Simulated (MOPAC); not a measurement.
**SbBr3 (antimony bromide): AM1**

We compute a structure relaxation of SbBr3 (antimony bromide). 

Program for the calculation: MOPAC 23.2.5.

**Measured values to compare with.**

From CRC Handbook of Chemistry and Physics, for the gas at 298.15 K: heat of formation -46.5 kcal/mol.

The runs below are set against these values where they give the same quantity.

### 1 The structure to begin with

SbBr3: 4 atoms, total charge 0, spin state singlet. As SMILES, `[Br][Sb]([Br])[Br]`. All atoms were displaced at random from a relaxed shape. The run starts from this shape.

Bond lengths: Br1–Sb2 2.493 Å, Sb2–Br3 2.489 Å, Sb2–Br4 2.486 Å. Angles: Br1–Sb2–Br3 99.4°, Br1–Sb2–Br4 98.4°, Br3–Sb2–Br4 98.7°.

### 2 A geometry optimisation at AM1

mol.mop reads:

```
AM1 DISP SINGLET CYCLES=300 BONDS PRECISE GNORM=0.02 AUX(PRECISION=6) THREADS=1
antimony bromide, AM1

Br     0.907196 1     0.584882 1     1.924678 1
Sb    -0.838220 1    -0.132457 1     0.295610 1
Br     0.359592 1    -2.037085 1    -0.769768 1
Br    -0.434183 1     1.588838 1    -1.451435 1
```

On the command line:

```console
$ mopac mol.mop
```

mol.out:

```text
MOPAC v23.2.5
AM1 CALCULATION RESULTS
[...]
 *  GNORM      - EXIT WHEN GRADIENT NORM DROPS BELOW 0.020
[...]
           Empirical Formula: Br3 Sb  =     4 atoms
      MOLECULAR POINT GROUP   :   C1
[...]
 CYCLE:     1 TIME:   0.008 TIME LEFT:  2.00D  GRAD.:     3.357 HEAT: -28.96994
[...]
 CYCLE:    12 TIME:   0.000 TIME LEFT:  2.00D  GRAD.:     0.015 HEAT: -29.02628
[...]
     SCF FIELD WAS ACHIEVED
[...]
                              SUM =        -29.02628 KCAL/MOL = FINAL HEAT OF FORMATION
          TOTAL ENERGY            =      -1184.88753 EV
          ELECTRONIC ENERGY       =      -2283.48612 EV
          CORE-CORE REPULSION     =       1098.59859 EV
          COSMO AREA              =        153.28 SQUARE ANGSTROMS
          COSMO VOLUME            =        154.35 CUBIC ANGSTROMS
          GRADIENT NORM           =          0.01458          =       0.00729 PER ATOM
          IONIZATION POTENTIAL    =         10.609172 EV
          HOMO LUMO ENERGIES (EV) =        -10.609 -2.402
          NO. OF FILLED LEVELS    =         13
          MOLECULAR WEIGHT        =        361.4620         POINT GROUP:  C3v
[...]
                             CARTESIAN COORDINATES
   1   Br        0.905918505     0.575792198     1.942514519
   2   Sb       -0.820299458    -0.125250372     0.288159044
   3   Br        0.357283484    -2.053015762    -0.763154273
   4   Br       -0.452717816     1.604962819    -1.466687907
           Empirical Formula: Br3 Sb  =     4 atoms
      MOLECULAR POINT GROUP   :   C3v
[...]
              NET ATOMIC CHARGES AND DIPOLE CONTRIBUTIONS
  ATOM NO.   TYPE          CHARGE      No. of ELECS.   s-Pop       p-Pop
    1         Br          -0.313666        7.3137     1.98879     5.32487
    2         Sb           0.941005        4.0590     1.86379     2.19520
    3         Br          -0.313672        7.3137     1.98879     5.32488
    4         Br          -0.313667        7.3137     1.98879     5.32487
 DIPOLE           X         Y         Z       TOTAL
 POINT-CHG.    -4.929    -0.759     1.735     5.280
 HYBRID         2.131     0.328    -0.750     2.283
 SUM           -2.797    -0.431     0.985     2.997
[...]
 * JOB ENDED NORMALLY *
[...]
```

Wall time 0.08 s (1 thread of Arm Neoverse N1, shared host).

Step by step:

```csv
step,energy from the first frame kept (eV),largest force (eV/Å)
0,0.0000,0.1098
1,-0.0004,0.1346
2,-0.0009,0.0864
3,-0.0018,0.0579
4,-0.0023,0.0438
5,-0.0024,0.0143
6,-0.0024,0.0078
7,-0.0024,0.0045
8,-0.0024,0.0045
9,-0.0024,0.0030
10,-0.0024,0.0016
11,-0.0024,0.0003
```

After the run. Bond lengths: Br1–Sb2 2.492 Å, Sb2–Br3 2.492 Å, Sb2–Br4 2.492 Å. Angles: Br1–Sb2–Br3 99.8°, Br1–Sb2–Br4 99.8°, Br3–Sb2–Br4 99.8°.

### 3 What came out

Level: AM1.

```
               quantity           value
total energy at the end    -43.54381 Eh
          dipole moment          3.00 D
            HOMO energy       -10.61 eV
            LUMO energy        -2.40 eV
          HOMO–LUMO gap         8.21 eV
      heat of formation  -29.0 kcal/mol
```

**Reading.** At the final geometry: Bond lengths: Br1–Sb2 2.492 Å, Sb2–Br3 2.492 Å, Sb2–Br4 2.492 Å. Angles: Br1–Sb2–Br3 99.8°, Br1–Sb2–Br4 99.8°, Br3–Sb2–Br4 99.8°. The optimisation took 11 steps and changed the energy by -0.002 eV. The measured heat of formation at 298 K is -46.5 kcal/mol (CRC Handbook of Chemistry and Physics); the method is off by +17.5 kcal/mol.
